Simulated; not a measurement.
# C₄H₅F₃: single points with varied inputs

How do the results and run time of C₄H₅F₃ respond when the settings are drawn wide?

Program: an electronic-structure code, Gaussian basis. Level of theory: the settings change from run to run. These are calculated values, not measurements.

## (1) The relaxed structure

The geometry comes from an earlier relaxation with PBE0-D4 in a triple-zeta def2 set; it is a stationary point, not always the lowest conformer.

SMILES `C/C(F)=C/C(F)F`, 12 atoms, charge 0, spin multiplicity 1.

Atoms are counted from 1 here; the program's logs count them from 0.

Bond lengths: C1–C2 1.478 Å, C1–H8 1.093 Å, C1–H9 1.093 Å, C1–H10 1.089 Å, C2–F3 1.344 Å, C2–C4 1.325 Å, C4–C5 1.480 Å, C4–H11 1.082 Å, C5–F6 1.363 Å, C5–F7 1.363 Å, C5–H12 1.092 Å. Angles: C2–C1–H8 110.1°, C2–C1–H9 110.1°, C2–C1–H10 110.7°, H8–C1–H9 107.5°, H8–C1–H10 109.2°, H9–C1–H10 109.2°, C1–C2–F3 112.2°, C1–C2–C4 128.0°, F3–C2–C4 119.8°, C2–C4–C5 123.9°, C2–C4–H11 119.2°, C5–C4–H11 117.0°, C4–C5–F6 110.2°, C4–C5–F7 110.1°, C4–C5–H12 113.7°, F6–C5–F7 106.3°, F6–C5–H12 108.1°, F7–C5–H12 108.1°.

## (2) revPBE0/aug-pcseg-2

Options: charge +1, multiplicity 2, atoms shaken by 0.15 Å, a grid of angular degree 11, D4 dispersion.

in.yaml

```yaml
crystal:
  periodic: [false, false, false]
  atoms:
    - {symbol: C, position_ang: [0.150145, -1.716130, 0.166276]}
    - {symbol: C, position_ang: [0.010407, -0.614913, -0.318670]}
    - {symbol: F, position_ang: [0.373501, -0.874347, -1.733561]}
    - {symbol: C, position_ang: [-0.168529, 0.759336, 0.465107]}
    - {symbol: C, position_ang: [0.082086, 1.628029, -0.563687]}
    - {symbol: F, position_ang: [-1.019283, 2.737970, -0.211246]}
    - {symbol: F, position_ang: [1.252614, 2.406927, 0.054999]}
    - {symbol: H, position_ang: [-1.108031, -2.743917, -0.045860]}
    - {symbol: H, position_ang: [0.485940, -2.536598, 0.228541]}
    - {symbol: H, position_ang: [-0.321615, -2.204834, 1.525031]}
    - {symbol: H, position_ang: [-0.290422, 0.680753, 1.378503]}
    - {symbol: H, position_ang: [0.122341, 1.928855, -1.111126]}
basis:
  gaussian: {orbitals: aug-pcseg-2, final_grid: {core_spheres: 5, valence_spheres: 4, degree: 11}}
total_charge: 1
magnetization: {spin_polarized: true, initial_magnetization: 1}
hamiltonian: {xc: {name: revPBE0}, dispersion: d4}
output: {forces: true}
```

Started as:

```console
$ dft run in.yaml --threads 4 --pin off --events-out ev --progress --plain --max-ram 11315MiB
```

The program printed:

```text
Functional definition: revPBE0
  name "revPBE0"
  cite "Zhang & Yang, Phys. Rev. Lett. 80, 890 (1998) doi:10.1103/PhysRevLett.80.890"
  cite "Adamo & Barone, J. Chem. Phys. 110, 6158 (1999) doi:10.1063/1.478522"
  cite "Perdew, Burke & Ernzerhof, Phys. Rev. Lett. 77, 3865 (1996) doi:10.1103/PhysRevLett.77.3865"
  parameter a = 0.25
  parameter kappa = 1.245
  parameter beta = 0.06672455060314922
  exchange = (1 - a)*pbe_x(kappa = kappa, mu = beta*pi^2/3) + a*exact_x
  correlation = pbe_c(beta = beta)
1706 factors; their error is unknown
mean field evaluation 1: about -12329.5947 eV, gradient 5.8e1 eV
mean field evaluation 2: about -12299.0410 eV, gradient 9.2e1 eV
mean field evaluation 4: about -12345.4621 eV, gradient 8.5e0 eV
mean field evaluation 8: about -12346.1236 eV, gradient 6.1e-1 eV
mean field evaluation 16: about -12346.1108 eV, gradient 3.9e-2 eV
mean field -12346.11079919 eV, -453.7112033758 hartree, gradient 5.4e-5 eV, S^2 0.820901; 0 other end points of the search recorded, 0 dependent functions left out
the calculation of the forces begins
reference -12346.11085362 eV, -453.7112053760 hartree; 28, 27 occupied and 409, 410 virtual orbitals, 1706 factors
Total energy: -12346.59822671 eV, -453.7291160066 hartree
Atom 0 at     0.150145    -1.716130     0.166276 Å, force    -8.236205    -4.397228    10.745501 eV/Å
Atom 1 at     0.010407    -0.614913    -0.318670 Å, force    -0.480986     9.452155    -4.866319 eV/Å
Atom 2 at     0.373501    -0.874347    -1.733561 Å, force    -0.967330     2.932318     2.698679 eV/Å
Atom 3 at    -0.168529     0.759336     0.465107 Å, force     1.604296    -7.122481   -14.167348 eV/Å
Atom 4 at     0.082086     1.628029    -0.563687 Å, force    -4.493204   -22.532219    71.173897 eV/Å
Atom 5 at    -1.019283     2.737970    -0.211246 Å, force     0.943904    -2.062885    -0.283102 eV/Å
Atom 6 at     1.252614     2.406927     0.054999 Å, force    -1.234462    -1.895014    -0.951790 eV/Å
Atom 7 at    -1.108031    -2.743917    -0.045860 Å, force     1.318283     1.923398    -0.142466 eV/Å
Atom 8 at     0.485940    -2.536598     0.228541 Å, force     6.670329   -10.907925    -1.619694 eV/Å
Atom 9 at    -0.321615    -2.204834     1.525031 Å, force     0.994916     2.701588    -2.660175 eV/Å
Atom 10 at    -0.290422     0.680753     1.378503 Å, force    -1.231905     0.320658     9.004800 eV/Å
Atom 11 at     0.122341     1.928855    -1.111126 Å, force     5.112364    31.587633   -68.931983 eV/Å
Dipole moment:    -0.370392    -1.904695     0.612320 e Å
```

Wall time 27 s (4 threads of Arm Neoverse V2, shared host); peak memory 2.3 GiB.

Largest force 75.997 eV/Å, ⟨S²⟩ 0.821.

## (3) PBEsol/def2-TZVP

Options: multiplicity 3, restricted open-shell orbitals, coordinates scaled by 1.25, relativity set to none.

in.yaml

```yaml
crystal:
  periodic: [false, false, false]
  atoms:
    - {symbol: C, position_ang: [-0.199481, -2.415025, 0.497323]}
    - {symbol: C, position_ang: [0.009731, -0.761308, -0.298836]}
    - {symbol: F, position_ang: [0.243798, -0.881733, -1.958034]}
    - {symbol: C, position_ang: [-0.011227, 0.728513, 0.423682]}
    - {symbol: C, position_ang: [0.211277, 2.321822, -0.490566]}
    - {symbol: F, position_ang: [-1.149498, 3.322297, -0.266230]}
    - {symbol: F, position_ang: [1.542658, 3.178389, 0.139070]}
    - {symbol: H, position_ang: [-1.274260, -3.063624, -0.042615]}
    - {symbol: H, position_ang: [0.904513, -3.187814, 0.270700]}
    - {symbol: H, position_ang: [-0.385107, -2.283731, 1.838983]}
    - {symbol: H, position_ang: [-0.200923, 0.810053, 1.760959]}
    - {symbol: H, position_ang: [0.404893, 2.163160, -1.831934]}
basis:
  gaussian: {orbitals: def2-TZVP}
magnetization: {spin_polarized: false, initial_magnetization: 2}
hamiltonian: {xc: {name: PBEsol}, pseudopotentials: {relativity: none}}
output: {forces: true}
```

The command is unchanged.

The program printed:

```text
Functional definition: PBEsol
  name "PBEsol"
  cite "Perdew et al., Phys. Rev. Lett. 100, 136406 (2008) doi:10.1103/PhysRevLett.100.136406"
  cite "Perdew, Burke & Ernzerhof, Phys. Rev. Lett. 77, 3865 (1996) doi:10.1103/PhysRevLett.77.3865"
  parent pbesol
  exchange = pbesol_x
  correlation = pbesol_c
1408 factors; their error is unknown
mean field evaluation 1: about -12310.6828 eV, gradient 5.0e1 eV
mean field evaluation 2: about -12288.8424 eV, gradient 1.0e2 eV
mean field evaluation 4: about -12310.0015 eV, gradient 3.8e1 eV
mean field evaluation 8: about -12315.9052 eV, gradient 7.4e-2 eV
mean field evaluation 16: about -12192.7870 eV, gradient 1.9e2 eV
mean field evaluation 32: about -12314.2247 eV, gradient 8.1e0 eV
mean field -12315.88199617 eV, -452.6003153544 hartree, gradient 1.1e-5 eV, S^2 2.000000; 6 other end points of the search recorded, 0 dependent functions left out
the calculation of the forces begins
reference -12315.88203948 eV, -452.6003169463 hartree; 29, 27 occupied and 218, 220 virtual orbitals, 1408 factors
Total energy: -12315.88203948 eV, -452.6003169463 hartree
Atom 0 at    -0.199481    -2.415025     0.497323 Å, force     0.022305    -0.174501    -0.231692 eV/Å
Atom 1 at     0.009731    -0.761308    -0.298836 Å, force     0.057858    -2.448139    -1.338045 eV/Å
Atom 2 at     0.243798    -0.881733    -1.958034 Å, force    -0.709268     0.704871     5.154581 eV/Å
Atom 3 at    -0.011227     0.728513     0.423682 Å, force     0.060462     2.524062     0.585119 eV/Å
Atom 4 at     0.211277     2.321822    -0.490566 Å, force    -0.029627    -0.237891     0.138375 eV/Å
Atom 5 at    -1.149498     3.322297    -0.266230 Å, force     4.113927    -2.881153    -0.479460 eV/Å
Atom 6 at     1.542658     3.178389     0.139070 Å, force    -4.076039    -2.450631    -1.713018 eV/Å
Atom 7 at    -1.274260    -3.063624    -0.042615 Å, force     3.306582     2.181224     1.590584 eV/Å
Atom 8 at     0.904513    -3.187814     0.270700 Å, force    -3.356500     2.561730     0.632716 eV/Å
Atom 9 at    -0.385107    -2.283731     1.838983 Å, force     0.603207    -0.161252    -4.252617 eV/Å
Atom 10 at    -0.200923     0.810053     1.760959 Å, force     0.617797    -0.324928    -4.387218 eV/Å
Atom 11 at     0.404893     2.163160    -1.831934 Å, force    -0.610706     0.706607     4.300674 eV/Å
Dipole moment:    -0.102917    -0.923339     0.373459 e Å
```

Run time: 10 s. Hardware: 4 threads of Arm Neoverse V2, shared host; peak memory 0.62 GiB.

Largest force 5.251 eV/Å, dipole 4.81 D.

## (4) wPBEh/aug-cc-pVDZ

Set apart from the defaults: atoms shaken by 0.15 Å, finite nuclei.

in.yaml

```yaml
crystal:
  periodic: [false, false, false]
  atoms:
    - {symbol: C, position_ang: [-0.258641, -2.010970, 0.363141]}
    - {symbol: C, position_ang: [-0.010668, -0.678486, -0.144732]}
    - {symbol: F, position_ang: [0.092222, -0.629975, -1.608896]}
    - {symbol: C, position_ang: [0.242533, 0.601254, 0.290757]}
    - {symbol: C, position_ang: [0.237100, 1.787021, -0.382581]}
    - {symbol: F, position_ang: [-0.742599, 2.641438, -0.057440]}
    - {symbol: F, position_ang: [1.226456, 2.496010, 0.218906]}
    - {symbol: H, position_ang: [-0.939278, -2.527710, 0.150272]}
    - {symbol: H, position_ang: [0.907481, -2.859852, 0.255363]}
    - {symbol: H, position_ang: [-0.437702, -1.813717, 1.385549]}
    - {symbol: H, position_ang: [-0.099211, 0.771796, 1.515644]}
    - {symbol: H, position_ang: [0.300561, 1.825333, -1.419667]}
basis:
  gaussian: {orbitals: aug-cc-pVDZ, nuclear_model: gaussian}
hamiltonian: {xc: {name: wPBEh}}
```

Same command.

The program printed:

```text
Functional definition: wPBEh
  name "wPBEh"
  cite "Heyd, Scuseria & Ernzerhof, J. Chem. Phys. 118, 8207 (2003) doi:10.1063/1.1564060"
  cite "Krukau, Vydrov, Izmaylov & Scuseria, J. Chem. Phys. 125, 224106 (2006) doi:10.1063/1.2404663"
  cite "Heyd & Scuseria, J. Chem. Phys. 120, 7274 (2004) doi:10.1063/1.1668634"
  cite "Ernzerhof & Perdew, J. Chem. Phys. 109, 3313 (1998) doi:10.1063/1.476928"
  cite "Perdew, Burke & Ernzerhof, Phys. Rev. Lett. 77, 3865 (1996) doi:10.1103/PhysRevLett.77.3865"
  parent pbe
  parameter a = 0.25
  parameter omega = 0.11/bohr
  exchange = wpbe_x - a*pbe_x_sr(omega) + a*exact_x_sr(omega)
  correlation = pbe_c
1796 factors; their error is unknown
250 factors; integrals over basis functions are off by at most 4.7e-7 eV
mean field evaluation 1: about -12355.7359 eV, gradient 6.3e1 eV
mean field evaluation 2: about -12351.4327 eV, gradient 7.1e1 eV
mean field evaluation 4: about -12365.0683 eV, gradient 6.8e0 eV
mean field evaluation 8: about -12365.2322 eV, gradient 3.7e-1 eV
mean field evaluation 16: about -12365.2325 eV, gradient 3.3e-5 eV
mean field -12365.23251121 eV, -454.4139133312 hartree, gradient 3.3e-5 eV, S^2 0.000000; 0 other end points of the search recorded, 0 dependent functions left out
reference -12365.23259226 eV, -454.4139163099 hartree; 28, 28 occupied and 178, 178 virtual orbitals, 1796 factors
Total energy: -12365.23259226 eV, -454.4139163099 hartree
```

Wall time 3.7 s (4 threads of Arm Neoverse V2, shared host); peak memory 0.62 GiB.

## (5) B97/cc-pVTZ

Options: multiplicity 3, coordinates scaled by 1.05, a point charge of -1.00 e beside it, high accuracy, the search for lower states set to off.

in.yaml

```yaml
crystal:
  periodic: [false, false, false]
  atoms:
    - {symbol: C, position_ang: [-0.167564, -2.028621, 0.417751]}
    - {symbol: C, position_ang: [0.008174, -0.639499, -0.251022]}
    - {symbol: F, position_ang: [0.204790, -0.740656, -1.644749]}
    - {symbol: C, position_ang: [-0.009431, 0.611951, 0.355893]}
    - {symbol: C, position_ang: [0.177473, 1.950330, -0.412075]}
    - {symbol: F, position_ang: [-0.965578, 2.790730, -0.223634]}
    - {symbol: F, position_ang: [1.295833, 2.669846, 0.116819]}
    - {symbol: H, position_ang: [-1.070379, -2.573444, -0.035797]}
    - {symbol: H, position_ang: [0.759791, -2.677764, 0.227388]}
    - {symbol: H, position_ang: [-0.323490, -1.918334, 1.544746]}
    - {symbol: H, position_ang: [-0.168776, 0.680445, 1.479205]}
    - {symbol: H, position_ang: [0.340110, 1.817055, -1.538825]}
basis:
  gaussian: {orbitals: cc-pVTZ, point_charges: [{charge: -1.00, position_ang: [3.903, -0.435, -0.024]}]}
magnetization: {spin_polarized: true, initial_magnetization: 2}
hamiltonian: {xc: {name: B97}}
accuracy: high
scf: {lower_state_search: off}
```

Launched as before.

The program printed:

```text
Functional definition: B97
  name "B97"
  cite "Becke, J. Chem. Phys. 107, 8554 (1997) doi:10.1063/1.475007"
  parameter cx = 0.1943
  parameter cx0 = 0.8094
  parameter cx1 = 0.5073
  parameter cx2 = 0.7481
  parameter css0 = 0.1737
  parameter css1 = 2.3487
  parameter css2 = -2.4868
  parameter cos0 = 0.9454
  parameter cos1 = 0.7471
  parameter cos2 = -4.5961
  exchange = spin_sum(e_x_unif_s*poly(b97_u_x, cx0, cx1, cx2)) + cx*exact_x
  correlation = spin_sum(e_c_pw_same_spin*poly(b97_u_same, css0, css1, css2))
      + integral(e_c_pw_opposite_spin*poly(b97_u_opposite, cos0, cos1, cos2))
these checks for a lower state are left out or cut short: stability, starts, cluster_reference, orbital_swaps, neighbouring_geometries, increment
5069 factors; integrals over basis functions are off by at most 1.8e-8 eV
mean field evaluation 1: about -12370.1345 eV, gradient 3.7e1 eV
mean field evaluation 2: about -12368.7603 eV, gradient 4.1e1 eV
mean field evaluation 4: about -12375.5210 eV, gradient 2.6e0 eV
mean field evaluation 8: about -12375.7368 eV, gradient 2.2e-1 eV
mean field evaluation 16: about -12375.7372 eV, gradient 1.3e-3 eV
mean field evaluation 32: about -12375.7372 eV, gradient 1.9e-8 eV
mean field -12375.73716299 eV, -454.7999521639 hartree, gradient 1.9e-8 eV, S^2 2.008514; 0 other end points of the search recorded, 0 dependent functions left out
reference -12375.73716554 eV, -454.7999522575 hartree; 29, 27 occupied and 251, 253 virtual orbitals, 5069 factors
Total energy: -12375.73716554 eV, -454.7999522575 hartree
Checks for a lower state left out: stability, starts, cluster_reference, orbital_swaps, neighbouring_geometries, increment
```

It took 42 s on 4 threads of Arm Neoverse V2, shared host; peak memory 2.3 GiB.

⟨S²⟩ 2.009.

## (6) B3LYP/6-31G*

in.yaml

```yaml
crystal:
  periodic: [false, false, false]
  atoms:
    - {symbol: C, position_ang: [-0.159584, -1.932020, 0.397858]}
    - {symbol: C, position_ang: [0.007785, -0.609046, -0.239068]}
    - {symbol: F, position_ang: [0.195038, -0.705387, -1.566427]}
    - {symbol: C, position_ang: [-0.008982, 0.582810, 0.338945]}
    - {symbol: C, position_ang: [0.169022, 1.857457, -0.392453]}
    - {symbol: F, position_ang: [-0.919598, 2.657838, -0.212984]}
    - {symbol: F, position_ang: [1.234127, 2.542711, 0.111256]}
    - {symbol: H, position_ang: [-1.019408, -2.450899, -0.034092]}
    - {symbol: H, position_ang: [0.723610, -2.550251, 0.216560]}
    - {symbol: H, position_ang: [-0.308086, -1.826985, 1.471186]}
    - {symbol: H, position_ang: [-0.160739, 0.648043, 1.408767]}
    - {symbol: H, position_ang: [0.323914, 1.730528, -1.465548]}
basis:
  gaussian: {orbitals: "6-31G*"}
hamiltonian: {xc: {name: B3LYP}}
output: {forces: true}
```

Launched as before.

The program printed:

```text
Functional definition: B3LYP
  name "B3LYP"
  cite "Stephens, Devlin, Chabalowski & Frisch, J. Phys. Chem. 98, 11623 (1994) doi:10.1021/j100096a001"
  cite "Becke, Phys. Rev. A 38, 3098 (1988) doi:10.1103/PhysRevA.38.3098"
  cite "Lee, Yang & Parr, Phys. Rev. B 37, 785 (1988) doi:10.1103/PhysRevB.37.785"
  cite "Vosko, Wilk & Nusair, Can. J. Phys. 58, 1200 (1980) doi:10.1139/p80-159"
  parameter a0 = 0.2
  parameter ax = 0.72
  parameter ac = 0.81
  exchange = (1 - a0 - ax)*slater_x + ax*b88_x + a0*exact_x
  correlation = (1 - ac)*vwn_rpa_c + ac*lyp_c
1116 factors; integrals over basis functions are off by at most 1.5e-3 eV
mean field evaluation 1: about -12373.6832 eV, gradient 5.2e1 eV
mean field evaluation 2: about -12372.8086 eV, gradient 5.5e1 eV
mean field evaluation 4: about -12378.9867 eV, gradient 2.7e0 eV
mean field evaluation 8: about -12379.2863 eV, gradient 3.6e-1 eV
mean field evaluation 16: about -12379.2865 eV, gradient 1.1e-4 eV
mean field -12379.28650555 eV, -454.9303880974 hartree, gradient 1.8e-5 eV, S^2 0.000000; 0 other end points of the search recorded, 0 dependent functions left out
the calculation of the forces begins
reference -12379.28667962 eV, -454.9303944940 hartree; 28, 28 occupied and 87, 87 virtual orbitals, 1116 factors
Total energy: -12379.28667962 eV, -454.9303944940 hartree
Atom 0 at    -0.159584    -1.932020     0.397858 Å, force    -0.023243    -0.191074     0.093477 eV/Å
Atom 1 at     0.007785    -0.609046    -0.239068 Å, force    -0.026471    -0.036392     0.154116 eV/Å
Atom 2 at     0.195038    -0.705387    -1.566427 Å, force     0.082154    -0.037174    -0.576382 eV/Å
Atom 3 at    -0.008982     0.582810     0.338945 Å, force    -0.024894     0.171528     0.253794 eV/Å
Atom 4 at     0.169022     1.857457    -0.392453 Å, force     0.038218    -0.096745    -0.289457 eV/Å
Atom 5 at    -0.919598     2.657838    -0.212984 Å, force    -0.420164     0.244560     0.056943 eV/Å
Atom 6 at     1.234127     2.542711     0.111256 Å, force     0.408744     0.199400     0.183004 eV/Å
Atom 7 at    -1.019408    -2.450899    -0.034092 Å, force    -0.086224    -0.094216    -0.024596 eV/Å
Atom 8 at     0.723610    -2.550251     0.216560 Å, force     0.078162    -0.104585     0.000689 eV/Å
Atom 9 at    -0.308086    -1.826985     1.471186 Å, force    -0.020413    -0.039288     0.128386 eV/Å
Atom 10 at    -0.160739     0.648043     1.408767 Å, force    -0.010428     0.043271     0.083085 eV/Å
Atom 11 at     0.323914     1.730528    -1.465548 Å, force     0.004559    -0.059285    -0.063059 eV/Å
Dipole moment:    -0.049705    -0.576416     0.130370 e Å
```

Wall time 1.6 s (4 threads of Arm Neoverse V2, shared host); peak memory 0.62 GiB.

Largest force 0.583 eV/Å, dipole 2.85 D.

## (7) B97/aug-pcseg-2

Edit in.yaml of step 6 so:

```diff
@@ -16,4 +16,3 @@
 basis:
-  gaussian: {orbitals: "6-31G*"}
-hamiltonian: {xc: {name: B3LYP}}
-output: {forces: true}
+  gaussian: {orbitals: aug-pcseg-2}
+hamiltonian: {xc: {name: B97}}
```

The command is unchanged.

The program printed:

```text
Functional definition: B97
  name "B97"
  cite "Becke, J. Chem. Phys. 107, 8554 (1997) doi:10.1063/1.475007"
  parameter cx = 0.1943
  parameter cx0 = 0.8094
  parameter cx1 = 0.5073
  parameter cx2 = 0.7481
  parameter css0 = 0.1737
  parameter css1 = 2.3487
  parameter css2 = -2.4868
  parameter cos0 = 0.9454
  parameter cos1 = 0.7471
  parameter cos2 = -4.5961
  exchange = spin_sum(e_x_unif_s*poly(b97_u_x, cx0, cx1, cx2)) + cx*exact_x
  correlation = spin_sum(e_c_pw_same_spin*poly(b97_u_same, css0, css1, css2))
      + integral(e_c_pw_opposite_spin*poly(b97_u_opposite, cos0, cos1, cos2))
1706 factors; their error is unknown
mean field evaluation 1: about -12372.0352 eV, gradient 6.4e1 eV
mean field evaluation 2: about -12370.7470 eV, gradient 6.5e1 eV
mean field evaluation 4: about -12380.6687 eV, gradient 4.7e0 eV
mean field evaluation 8: about -12380.6913 eV, gradient 5.7e-1 eV
mean field evaluation 16: about -12380.6917 eV, gradient 1.7e-4 eV
mean field -12380.69168519 eV, -454.9820274966 hartree, gradient 3.0e-5 eV, S^2 0.000000; 0 other end points of the search recorded, 0 dependent functions left out
reference -12380.69173046 eV, -454.9820291601 hartree; 28, 28 occupied and 409, 409 virtual orbitals, 1706 factors
Total energy: -12380.69173046 eV, -454.9820291601 hartree
```

Wall time 17 s (4 threads of Arm Neoverse V2, shared host); peak memory 1.2 GiB.

(Part 1 of 2 ends here.)
